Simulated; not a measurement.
# CH₆BNO: single points with varied inputs, part 2 of 2

Gaussian basis; the settings change from run to run. The steps go on from the part before.

### Step 6. PBE-QIDH/cc-pVTZ-DK

in.yaml

```yaml
crystal:
  periodic: [false, false, false]
  atoms:
    - {symbol: C, position_ang: [-1.341412, 0.545848, -0.278270]}
    - {symbol: N, position_ang: [-0.058866, -0.064883, -0.513217]}
    - {symbol: B, position_ang: [0.917225, -0.330951, 0.447695]}
    - {symbol: O, position_ang: [2.091440, -0.921552, 0.048798]}
    - {symbol: H, position_ang: [-2.168431, -0.115660, -0.557471]}
    - {symbol: H, position_ang: [-1.440134, 0.772384, 0.784028]}
    - {symbol: H, position_ang: [-1.457594, 1.483376, -0.832434]}
    - {symbol: H, position_ang: [0.128979, -0.314858, -1.471974]}
    - {symbol: H, position_ang: [0.716745, -0.041918, 1.598168]}
    - {symbol: H, position_ang: [2.695148, -1.062888, 0.777577]}
basis:
  gaussian: {orbitals: cc-pVTZ-DK}
hamiltonian: {xc: {name: PBE-QIDH}}
```

Command:

```console
dft run in.yaml --threads 2 --pin off --events-out ev --progress --plain --max-ram 4352MiB
```

Output:

```text
Functional definition: PBE-QIDH
  name "PBE-QIDH"
  cite "Brémond, Sancho-García, Pérez-Jiménez & Adamo, J. Chem. Phys. 141, 031101 (2014) doi:10.1063/1.4890314"
  cite "Perdew, Burke & Ernzerhof, Phys. Rev. Lett. 77, 3865 (1996) doi:10.1103/PhysRevLett.77.3865"
  parameter a = 3^(-1/3)
  parameter c = 1/3
  exchange = (1 - a)*pbe_x + a*exact_x
  correlation = (1 - c)*pbe_c + c*(mp2_os + mp2_ss)
1173 factors; integrals over basis functions are off by at most 1.1e-3 eV
mean field evaluation 1: about -5336.4520 eV, gradient 4.9e1 eV
mean field evaluation 2: about -5336.4531 eV, gradient 4.9e1 eV
mean field evaluation 4: about -5340.9026 eV, gradient 3.2e0 eV
mean field evaluation 8: about -5340.9263 eV, gradient 8.6e-2 eV
mean field evaluation 16: about -5340.9263 eV, gradient 1.2e-5 eV
mean field -5340.92634612 eV, -196.2754230099 hartree, gradient 2.2e-6 eV, S^2 0.000000; 0 other end points of the search recorded, 0 dependent functions left out
4 core orbitals not correlated: weight in the atoms' cores, before any rotation towards them, 1.000 or more for the frozen orbitals, at most 0.000 for the correlated occupied ones
reference -5340.92635741 eV, -196.2754234249 hartree; 12, 12 occupied and 188, 188 virtual orbitals, 1173 factors
second order -22.33649056 eV of doubles, -0.00000000 eV of singles
Total energy: -5348.37185426 eV, -196.5490403876 hartree
Relativity: scalar
```

Run time: 1.8 s. Hardware: 2 threads of AMD EPYC 9B45, shared host; peak memory 0.39 GiB.

### Step 7. wB97/def2-mTZVPP

Set apart from the defaults: high accuracy, the search for lower states set to light.

in.yaml, as its differences from that of step 6:

```diff
@@ -14,3 +14,5 @@
 basis:
-  gaussian: {orbitals: cc-pVTZ-DK}
-hamiltonian: {xc: {name: PBE-QIDH}}
+  gaussian: {orbitals: def2-mTZVPP}
+hamiltonian: {xc: {name: wB97}}
+accuracy: high
+scf: {lower_state_search: light}
```

Same command.

Output:

```text
Functional definition: wB97
  name "wB97"
  cite "Chai & Head-Gordon, J. Chem. Phys. 128, 084106 (2008) doi:10.1063/1.2834918"
  cite "Becke, J. Chem. Phys. 107, 8554 (1997) doi:10.1063/1.475007"
  parameter omega = 0.4/bohr
  parameter cx1 = 1.13116
  parameter cx2 = -2.74915
  parameter cx3 = 12.0900
  parameter cx4 = -5.71642
  parameter css1 = -2.55352
  parameter css2 = 11.8926
  parameter css3 = -26.9452
  parameter css4 = 17.0927
  parameter cos1 = 3.99051
  parameter cos2 = -17.0066
  parameter cos3 = 1.07292
  parameter cos4 = 8.88211
  # The coefficients of nought are those of the uniform gas.
  exchange = spin_sum(e_x_unif_sr(omega)*poly(b97_u_x, 1, cx1, cx2, cx3, cx4)) + exact_x_lr(omega)
  correlation = spin_sum(e_c_pw_same_spin*poly(b97_u_same, 1, css1, css2, css3, css4))
      + integral(e_c_pw_opposite_spin*poly(b97_u_opposite, 1, cos1, cos2, cos3, cos4))
2526 factors; integrals over basis functions are off by at most 1.3e-8 eV
584 factors; integrals over basis functions are off by at most 2.2e-9 eV
mean field evaluation 1: about -5346.0347 eV, gradient 5.5e1 eV
mean field evaluation 2: about -5347.0395 eV, gradient 5.2e1 eV
mean field evaluation 4: about -5351.4286 eV, gradient 2.0e0 eV
mean field evaluation 8: about -5351.4391 eV, gradient 1.1e-1 eV
mean field evaluation 16: about -5351.4391 eV, gradient 1.7e-5 eV
mean field -5351.43910606 eV, -196.6617598121 hartree, gradient 8.5e-8 eV, S^2 0.000000; 0 other end points of the search recorded, 0 dependent functions left out
reference -5351.43910504 eV, -196.6617597745 hartree; 16, 16 occupied and 100, 100 virtual orbitals, 2526 factors
Total energy: -5351.43910504 eV, -196.6617597745 hartree
```

Run time: 5.5 s. Hardware: 2 threads of AMD EPYC 9B45, shared host; peak memory 0.58 GiB.

### Step 8. rPW86-PBE/ANO-RCC-VTZP

Options: charge +1, multiplicity 2, coordinates scaled by 0.96, a grid of angular degree 47, D4 dispersion, high accuracy.

in.yaml

```yaml
crystal:
  periodic: [false, false, false]
  atoms:
    - {symbol: C, position_ang: [-1.287756, 0.524015, -0.267139]}
    - {symbol: N, position_ang: [-0.056511, -0.062287, -0.492688]}
    - {symbol: B, position_ang: [0.880536, -0.317713, 0.429788]}
    - {symbol: O, position_ang: [2.007783, -0.884690, 0.046846]}
    - {symbol: H, position_ang: [-2.081694, -0.111034, -0.535172]}
    - {symbol: H, position_ang: [-1.382529, 0.741489, 0.752667]}
    - {symbol: H, position_ang: [-1.399290, 1.424041, -0.799137]}
    - {symbol: H, position_ang: [0.123820, -0.302264, -1.413095]}
    - {symbol: H, position_ang: [0.688075, -0.040242, 1.534241]}
    - {symbol: H, position_ang: [2.587342, -1.020372, 0.746474]}
basis:
  gaussian: {orbitals: ANO-RCC-VTZP, final_grid: {core_spheres: 20, valence_spheres: 16, degree: 47}}
total_charge: 1
magnetization: {spin_polarized: true, initial_magnetization: 1}
hamiltonian: {xc: {name: rPW86-PBE}, dispersion: d4}
accuracy: high
output: {forces: true}
```

The command is unchanged.

Output:

```text
Functional definition: rPW86-PBE
  name "rPW86-PBE"
  cite "Murray, Lee & Langreth, J. Chem. Theory Comput. 5, 2754 (2009) doi:10.1021/ct900365q"
  cite "Perdew, Burke & Ernzerhof, Phys. Rev. Lett. 77, 3865 (1996) doi:10.1103/PhysRevLett.77.3865"
  parent pbe
  exchange = rpw86_x
  correlation = pbe_c
3962 factors; integrals over basis functions are off by at most 3.0e-9 eV
mean field evaluation 1: about -5326.3843 eV, gradient 8.8e1 eV
mean field evaluation 2: about -5224.6342 eV, gradient 1.6e2 eV
mean field evaluation 4: about -5345.1931 eV, gradient 4.8e1 eV
mean field evaluation 8: about -5357.2001 eV, gradient 6.9e-1 eV
mean field evaluation 16: about -5357.2046 eV, gradient 2.1e-4 eV
mean field evaluation 32: about -5357.0551 eV, gradient 5.0e0 eV
mean field -5357.20459804 eV, -196.8736377343 hartree, gradient 5.3e-8 eV, S^2 0.754237; 1 other end points of the search recorded, 0 dependent functions left out
the calculation of the forces begins
reference -5357.20461792 eV, -196.8736384648 hartree; 16, 15 occupied and 188, 189 virtual orbitals, 3962 factors
Total energy: -5357.33206760 eV, -196.8783221541 hartree
Relativity: scalar
Atom 0 at    -1.287756     0.524015    -0.267139 Å, force     0.420062     0.026178     1.273004 eV/Å
Atom 1 at    -0.056511    -0.062287    -0.492688 Å, force    -2.812832     0.885945    -2.100022 eV/Å
Atom 2 at     0.880536    -0.317713     0.429788 Å, force     2.403401    -0.313701     4.335345 eV/Å
Atom 3 at     2.007783    -0.884690     0.046846 Å, force    -0.599143    -0.278637    -3.130292 eV/Å
Atom 4 at    -2.081694    -0.111034    -0.535172 Å, force    -1.474426    -1.117432    -0.937155 eV/Å
Atom 5 at    -1.382529     0.741489     0.752667 Å, force    -0.221074     0.382881     1.642313 eV/Å
Atom 6 at    -1.399290     1.424041    -0.799137 Å, force    -0.305740     1.511028    -1.388153 eV/Å
Atom 7 at     0.123820    -0.302264    -1.413095 Å, force     0.526443    -0.722333    -2.809601 eV/Å
Atom 8 at     0.688075    -0.040242     1.534241 Å, force    -0.235645     0.250268     0.836616 eV/Å
Atom 9 at     2.587342    -1.020372     0.746474 Å, force     2.298955    -0.624195     2.277946 eV/Å
Dipole moment:    -0.314933     0.125954    -0.081031 e Å
```

It took 87 s on 2 threads of AMD EPYC 9B45, shared host; peak memory 1.4 GiB.

Largest force 4.967 eV/Å, ⟨S²⟩ 0.754.

### Step 9. r2SCAN0/cc-pVDZ

Options: D3(BJ) with three-body dispersion, the search for lower states set to off.

in.yaml

```yaml
crystal:
  periodic: [false, false, false]
  atoms:
    - {symbol: C, position_ang: [-1.341412, 0.545848, -0.278270]}
    - {symbol: N, position_ang: [-0.058866, -0.064883, -0.513217]}
    - {symbol: B, position_ang: [0.917225, -0.330951, 0.447695]}
    - {symbol: O, position_ang: [2.091440, -0.921552, 0.048798]}
    - {symbol: H, position_ang: [-2.168431, -0.115660, -0.557471]}
    - {symbol: H, position_ang: [-1.440134, 0.772384, 0.784028]}
    - {symbol: H, position_ang: [-1.457594, 1.483376, -0.832434]}
    - {symbol: H, position_ang: [0.128979, -0.314858, -1.471974]}
    - {symbol: H, position_ang: [0.716745, -0.041918, 1.598168]}
    - {symbol: H, position_ang: [2.695148, -1.062888, 0.777577]}
basis:
  gaussian: {orbitals: cc-pVDZ}
hamiltonian: {xc: {name: r2SCAN0}, dispersion: d3bjatm}
scf: {lower_state_search: off}
```

Same command.

Output:

```text
Functional definition: r2SCAN0
  name "r2SCAN0"
  cite "Bursch, Neugebauer, Ehlert & Grimme, J. Chem. Phys. 156, 134105 (2022) doi:10.1063/5.0086040"
  cite "Furness, Kaplan, Ning, Perdew & Sun, J. Phys. Chem. Lett. 11, 8208 (2020) doi:10.1021/acs.jpclett.0c02405"
  cite "Furness, Kaplan, Ning, Perdew & Sun, J. Phys. Chem. Lett. 11, 9248 (2020) doi:10.1021/acs.jpclett.0c03077"
  parent r2scan
  parameter a = 0.25
  parameter k0 = 0.174
  parameter k1 = 0.065
  parameter a1 = 4.9479
  exchange = (1 - a)*r2scan_x(k0 = k0, k1 = k1, a1 = a1) + a*exact_x
  correlation = r2scan_c
these checks for a lower state are left out or cut short: stability, starts, cluster_reference, orbital_swaps, neighbouring_geometries, increment
1024 factors; their error is unknown
mean field evaluation 1: about -5341.1197 eV, gradient 5.5e1 eV
mean field evaluation 2: about -5338.8230 eV, gradient 6.5e1 eV
mean field evaluation 4: about -5347.1317 eV, gradient 1.4e0 eV
mean field evaluation 8: about -5347.1239 eV, gradient 2.0e-1 eV
mean field evaluation 16: about -5347.1240 eV, gradient 1.5e-6 eV
mean field -5347.12395652 eV, -196.5031809912 hartree, gradient 1.5e-6 eV, S^2 0.000000; 0 other end points of the search recorded, 0 dependent functions left out
reference -5347.12396410 eV, -196.5031812698 hartree; 16, 16 occupied and 70, 70 virtual orbitals, 1024 factors
Total energy: -5347.16806174 eV, -196.5048018283 hartree
Checks for a lower state left out: stability, starts, cluster_reference, orbital_swaps, neighbouring_geometries, increment
```

Run time: 0.55 s. Hardware: 2 threads of AMD EPYC 9B45, shared host.

### Step 10. wPBEh/def2-mTZVP

in.yaml, as its differences from that of step 9:

```diff
@@ -14,4 +14,4 @@
 basis:
-  gaussian: {orbitals: cc-pVDZ}
-hamiltonian: {xc: {name: r2SCAN0}, dispersion: d3bjatm}
-scf: {lower_state_search: off}
+  gaussian: {orbitals: def2-mTZVP}
+hamiltonian: {xc: {name: wPBEh}}
+output: {forces: true}
```

The command is unchanged.

Output:

```text
Functional definition: wPBEh
  name "wPBEh"
  cite "Heyd, Scuseria & Ernzerhof, J. Chem. Phys. 118, 8207 (2003) doi:10.1063/1.1564060"
  cite "Krukau, Vydrov, Izmaylov & Scuseria, J. Chem. Phys. 125, 224106 (2006) doi:10.1063/1.2404663"
  cite "Heyd & Scuseria, J. Chem. Phys. 120, 7274 (2004) doi:10.1063/1.1668634"
  cite "Ernzerhof & Perdew, J. Chem. Phys. 109, 3313 (1998) doi:10.1063/1.476928"
  cite "Perdew, Burke & Ernzerhof, Phys. Rev. Lett. 77, 3865 (1996) doi:10.1103/PhysRevLett.77.3865"
  parent pbe
  parameter a = 0.25
  parameter omega = 0.11/bohr
  exchange = wpbe_x - a*pbe_x_sr(omega) + a*exact_x_sr(omega)
  correlation = pbe_c
936 factors; integrals over basis functions are off by at most 1.0e-3 eV
117 factors; integrals over basis functions are off by at most 4.7e-7 eV
mean field evaluation 1: about -5336.4062 eV, gradient 7.3e1 eV
mean field evaluation 2: about -5324.5449 eV, gradient 1.0e2 eV
mean field evaluation 4: about -5346.3773 eV, gradient 4.1e0 eV
mean field evaluation 8: about -5346.4092 eV, gradient 1.9e-1 eV
mean field -5346.40930509 eV, -196.4769180357 hartree, gradient 7.6e-5 eV, S^2 0.000000; 0 other end points of the search recorded, 0 dependent functions left out
the calculation of the forces begins
reference -5346.40934689 eV, -196.4769195717 hartree; 16, 16 occupied and 83, 83 virtual orbitals, 936 factors
Total energy: -5346.40934689 eV, -196.4769195717 hartree
Atom 0 at    -1.341412     0.545848    -0.278270 Å, force    -0.062759     0.025085    -0.014641 eV/Å
Atom 1 at    -0.058866    -0.064883    -0.513217 Å, force     0.016486     0.008316     0.087100 eV/Å
Atom 2 at     0.917225    -0.330951     0.447695 Å, force    -0.035129     0.028781     0.079195 eV/Å
Atom 3 at     2.091440    -0.921552     0.048798 Å, force    -0.037453    -0.004776    -0.123710 eV/Å
Atom 4 at    -2.168431    -0.115660    -0.557471 Å, force    -0.001599     0.014097     0.009082 eV/Å
Atom 5 at    -1.440134     0.772384     0.784028 Å, force    -0.009244     0.001549    -0.016230 eV/Å
Atom 6 at    -1.457594     1.483376    -0.832434 Å, force    -0.010091    -0.005502     0.012162 eV/Å
Atom 7 at     0.128979    -0.314858    -1.471974 Å, force     0.006941    -0.022568    -0.113167 eV/Å
Atom 8 at     0.716745    -0.041918     1.598168 Å, force     0.016044    -0.014425    -0.042351 eV/Å
Atom 9 at     2.695148    -1.062888     0.777577 Å, force     0.116803    -0.030558     0.122560 eV/Å
Dipole moment:    -0.112696     0.055897     0.033233 e Å
```

Wall time 0.9 s (2 threads of AMD EPYC 9B45, shared host).

Largest force 0.172 eV/Å, dipole 0.62 D.

### Step 11. The runs in one table

```csv
level,charge,multiplicity,geometry,functions,energy (eV),time
HSE06/cc-pVTZ-DK,-1,2,relaxed,204,-5346.109,10 s
RPBE/def2-TZVPD,0,1,shaken,205,-5349.259,4.7 s
LC-wPBE/def2-TZVPP,1,2,shaken,208,-5335.985,2.4 s
PBE/aug-cc-pVDZ,0,1,shaken,146,-5341.652,1.1 s
PBE-QIDH/cc-pVTZ-DK,0,1,relaxed,204,-5348.372,1.8 s
wB97/def2-mTZVPP,0,1,relaxed,116,-5351.439,5.5 s
rPW86-PBE/ANO-RCC-VTZP,1,2,scaled,204,-5357.332,87 s
r2SCAN0/cc-pVDZ,0,1,relaxed,86,-5347.168,0.55 s
wPBEh/def2-mTZVP,0,1,relaxed,99,-5346.409,0.9 s
```

### Step 12. Summary of results

The summary covers parts 1 to 2.

| quantity | value |
| --- | --- |
| runs | 9 |
| quickest | r2SCAN0/cc-pVDZ, 0.55 s |
| slowest | rPW86-PBE/ANO-RCC-VTZP, 87 s |
| spread of total energies, same state and geometry | 5.0 eV |

What this shows: Run time spans a factor of 158, from r2SCAN0/cc-pVDZ to rPW86-PBE/ANO-RCC-VTZP. The jobs differ in tasks and options as well as level. Total energies at one charge and spin differ by 5 eV between levels, so only differences within one level mean anything. At the PBE0-D4/def2-TZVP geometry and in the same state, runs without warnings or point charges leave forces up to 0.17 eV/Å (wPBEh/def2-mTZVP), against 15.6 eV/Å where the atoms were moved.
